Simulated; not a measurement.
**C2H5NSi: reading failed and doubtful runs**

4 inputs were typed for C2H5NSi. Each is run as it stands; the log then has to tell whether the result can be used.

Method: the settings change from run to run; program: unnamed code, Gaussian basis.

### 1 The molecule

The geometry comes from an earlier relaxation with PBE0-D4 in a triple-zeta def2 set; it is a stationary point, not always the lowest conformer.

9 atoms, charge 0, spin multiplicity 1.

Atoms are counted from 1 here; the program's logs count them from 0.

Bond lengths: Si1–C2 1.829 Å, Si1–H5 1.485 Å, Si1–H6 1.484 Å, Si1–H7 1.484 Å, C2–C3 1.280 Å, C2–N4 1.558 Å, C3–N4 1.456 Å, C3–H8 1.077 Å, N4–H9 1.024 Å. Angles: C2–Si1–H5 109.2°, C2–Si1–H6 108.9°, C2–Si1–H7 109.4°, H5–Si1–H6 109.9°, H5–Si1–H7 109.0°, H6–Si1–H7 110.5°, Si1–C2–C3 160.7°, Si1–C2–N4 137.8°, C3–C2–N4 60.8°, C2–C3–N4 69.1°, C2–C3–H8 153.0°, N4–C3–H8 137.7°, C2–N4–C3 50.1°, C2–N4–H9 107.6°, C3–N4–H9 108.1°.

### 2 Input 1

Contents of in.yaml:

```yaml
crystal:
  periodic: [false, false, false]
  atoms:
    - {symbol: Si, position_ang: [0.431831, 1.051844, -0.959372]}
    - {symbol: C, position_ang: [-0.171444, -0.162938, 0.266980]}
    - {symbol: C, position_ang: [-0.755336, -0.652594, 1.295033]}
    - {symbol: N, position_ang: [-0.399758, -1.701840, 0.349808]}
    - {symbol: H, position_ang: [1.887546, 0.847962, -1.172031]}
    - {symbol: H, position_ang: [0.183130, 2.419981, -0.441825]}
    - {symbol: H, position_ang: [-0.277919, 0.846547, -2.246842]}
    - {symbol: H, position_ang: [-1.286491, -0.567355, 2.227565]}
    - {symbol: H, position_ang: [0.476941, -2.127910, 0.663584]}
basis:
  gaussian: {orbitals: aug-pcseg-2}
magnetization: {spin_polarized: true, initial_magnetization: 2}
hamiltonian: {xc: {name: B97}}
accuracy: high
scf: {lower_state_search: full}
output: {forces: true}
```

Launch:

```console
dft run in.yaml --threads 2 --pin off --events-out ev --progress --plain --max-ram 4352MiB
```

Output:

```text
Functional definition: B97
  name "B97"
  cite "Becke, J. Chem. Phys. 107, 8554 (1997) doi:10.1063/1.475007"
  parameter cx = 0.1943
  parameter cx0 = 0.8094
  parameter cx1 = 0.5073
  parameter cx2 = 0.7481
  parameter css0 = 0.1737
  parameter css1 = 2.3487
  parameter css2 = -2.4868
  parameter cos0 = 0.9454
  parameter cos1 = 0.7471
  parameter cos2 = -4.5961
  exchange = spin_sum(e_x_unif_s*poly(b97_u_x, cx0, cx1, cx2)) + cx*exact_x
  correlation = spin_sum(e_c_pw_same_spin*poly(b97_u_same, css0, css1, css2))
      + integral(e_c_pw_opposite_spin*poly(b97_u_opposite, cos0, cos1, cos2))
4585 factors; integrals over basis functions are off by at most 3.8e-9 eV
Error: with its mean field the run needs 4.75 GiB of memory, and 4.25 GiB are given
refused for memory
```

Run time: 31 s. Hardware: 2 threads of Arm Neoverse V1, shared host; peak memory 2 GiB.

**Diagnosis.** The program refused the input before any cycle. The line that matters: «with its mean field the run needs 4.75 GiB of memory, and 4.25 GiB are given» The run needs more memory than it was given. It asks for 4.75 GiB, and 4.25 GiB are there. The input also asks for charge 0 and multiplicity 3, not those of the species named; set them back first.

### 3 Input 2

Contents of in.yaml:

```yaml
crystal:
  periodic: [false, false, false]
  atoms:
    - {symbol: Si, position_ang: [0.431831, 1.051844, -0.959372]}
    - {symbol: C, position_ang: [-0.171444, -0.162938, 0.266980]}
    - {symbol: C, position_ang: [-0.755336, -0.652594, 1.295033]}
    - {symbol: Xx, position_ang: [-0.399758, -1.701840, 0.349808]}
    - {symbol: H, position_ang: [1.887546, 0.847962, -1.172031]}
    - {symbol: H, position_ang: [0.183130, 2.419981, -0.441825]}
    - {symbol: H, position_ang: [-0.277919, 0.846547, -2.246842]}
    - {symbol: H, position_ang: [-1.286491, -0.567355, 2.227565]}
    - {symbol: H, position_ang: [0.476941, -2.127910, 0.663584]}
basis:
  gaussian: {orbitals: 6-31G, fitting: {mean_field: def2-universal-jkfit}}
magnetization: {spin_polarized: true, initial_magnetization: 2}
hamiltonian: {xc: {name: B97}}
```

Launched as before.

Output:

```text
Error: YAML parse error: error: line 7 column 16: `Xx` is not an element symbol (H … Og, case-exact)
 --> <input>:7:16
  |
5 |     - {symbol: C, position_ang: [-0.171444, -0.162938, 0.266980]}
6 |     - {symbol: C, position_ang: [-0.755336, -0.652594, 1.295033]}
7 |     - {symbol: Xx, position_ang: [-0.399758, -1.701840, 0.349808]}
  |                ^ `Xx` is not an element symbol (H … Og, case-exact)
8 |     - {symbol: H, position_ang: [1.887546, 0.847962, -1.172031]}
9 |     - {symbol: H, position_ang: [0.183130, 2.419981, -0.441825]}
  |
```

Run time: 0.05 s. Hardware: 2 threads of Arm Neoverse V1, shared host.

**Diagnosis.** The program refused the input. An element symbol is wrong. It also asks for charge 0 and multiplicity 3, another species or state than the molecule above. Cure: correct the symbol, and set charge and spin to those of the species named.

### 4 Input 3

Contents of in.yaml:

```yaml
crystal:
  periodic: [false, false, false]
  atoms:
    - {symbol: Si, position_ang: [0.431831, 1.051844, -0.959372]}
    - {symbol: C, position_ang: [-0.171444, -0.162938, 0.266980]}
    - {symbol: C, position_ang: [-0.755336, -0.652594, 1.295033]}
    - {symbol: N, position_ang: [-0.399758, -1.701840, 0.349808]}
    - {symbol: H, position_ang: [1.887546, 0.847962, -1.172031]}
    - {symbol: H, position_ang: [0.183130, 2.419981, -0.441825]}
    - {symbol: H, position_ang: [-0.277919, 0.846547, -2.246842]}
    - {symbol: H, position_ang: [-1.286491, -0.567355, 2.227565]}
    - {symbol: H, position_ang: [0.476941, -2.127910, 0.663584]}
basis:
  gaussian: {orbitals: 6-31G, final_grid: {core_spheres: 5, valence_spheres: 4, degree: 11}}
magnetization: {spin_polarized: true, initial_magnetization: 1}
hamiltonian: {xc: {name: RPBE}, dispersion: d4}
scf: {lower_state_search: light}
output: {forces: true}
```

Launched as before.

Output:

```text
Error: a molecule whose nuclei and cores have a total charge of 38 cannot have a net charge of 0 together with 1 unpaired electrons
```

Wall time 0.05 s (2 threads of Arm Neoverse V1, shared host).

**Diagnosis.** Refused before any calculation. The number of unpaired electrons doesn't fit the electron count. Cure: make charge and initial_magnetization agree: an even electron count takes an even number of unpaired electrons.

### 5 Input 4

Contents of in.yaml:

```yaml
crystal:
  periodic: [false, false, false]
  atoms:
    - {symbol: Si, position_ang: [0.394462, 1.137091, -1.036308]}
    - {symbol: C, position_ang: [-0.198383, -0.308710, 0.238653]}
    - {symbol: C, position_ang: [-0.748681, -0.432687, 1.241873]}
    - {symbol: N, position_ang: [-0.327905, -1.820953, 0.400730]}
    - {symbol: H, position_ang: [1.715221, 0.827524, -1.047945]}
    - {symbol: H, position_ang: [0.338905, 2.353667, -0.462034]}
    - {symbol: H, position_ang: [-0.320724, 0.946120, -2.311388]}
    - {symbol: H, position_ang: [-0.986666, -0.361491, 2.290561]}
    - {symbol: H, position_ang: [0.287840, -2.082772, 0.650094]}
basis:
  gaussian: {orbitals: def2-TZVP, fitting: {mean_field: def2-universal-jkfit}}
hamiltonian: {xc: {name: PBE0}, dispersion: d2}
output: {forces: true}
```

The command is unchanged.

Output:

```text
Error: YAML parse error: error: line 15 column 45: hamiltonian.dispersion: `d2` is not `none`, `rvv10`, `d3bj`, `d3bjatm`, `d4` or a map `{method: …, s8: …, a1: …, a2_bohr: …}` (numbers without units, a2 in bohr) or `{method: …, functional: …}`
  --> <input>:15:45
   |
13 | basis:
14 |   gaussian: {orbitals: def2-TZVP, fitting: {mean_field: def2-universal-jkfit}}
15 | hamiltonian: {xc: {name: PBE0}, dispersion: d2}
   |                                             ^ hamiltonian.dispersion: `d2` is not `none`, `rvv10`, `d3bj`, `d3bjatm`, `d4` or a map `{method: …, s8: …, a1: …, a2_bohr: …}` (numbers without units, a2 in bohr) or `{method: …, functional: …}`
16 | output: {forces: true}
   |
```

Run time: 0.05 s. Hardware: 2 threads of Arm Neoverse V1, shared host.

**Diagnosis.** Refused before any calculation. d2 isn't among the dispersion terms that the program offers. Its coordinates are also moved off the relaxed structure. Cure: name d3bj, d3bjatm, d4 or rvv10, or leave the key out.

### 6 Summary

| input | level | ended | cause | time |
| --- | --- | --- | --- | --- |
| 1 | B97/aug-pcseg-2 | refused | the run needs more memory than it was given | 31 s |
| 2 | B97/6-31G | refused | an element symbol is wrong | 0.05 s |
| 3 | RPBE/6-31G | refused | the number of unpaired electrons doesn't fit the electron count | 0.05 s |
| 4 | PBE0/def2-TZVP | refused | d2 isn't among the dispersion terms that the program offers | 0.05 s |

**Reading.** 4 refused.
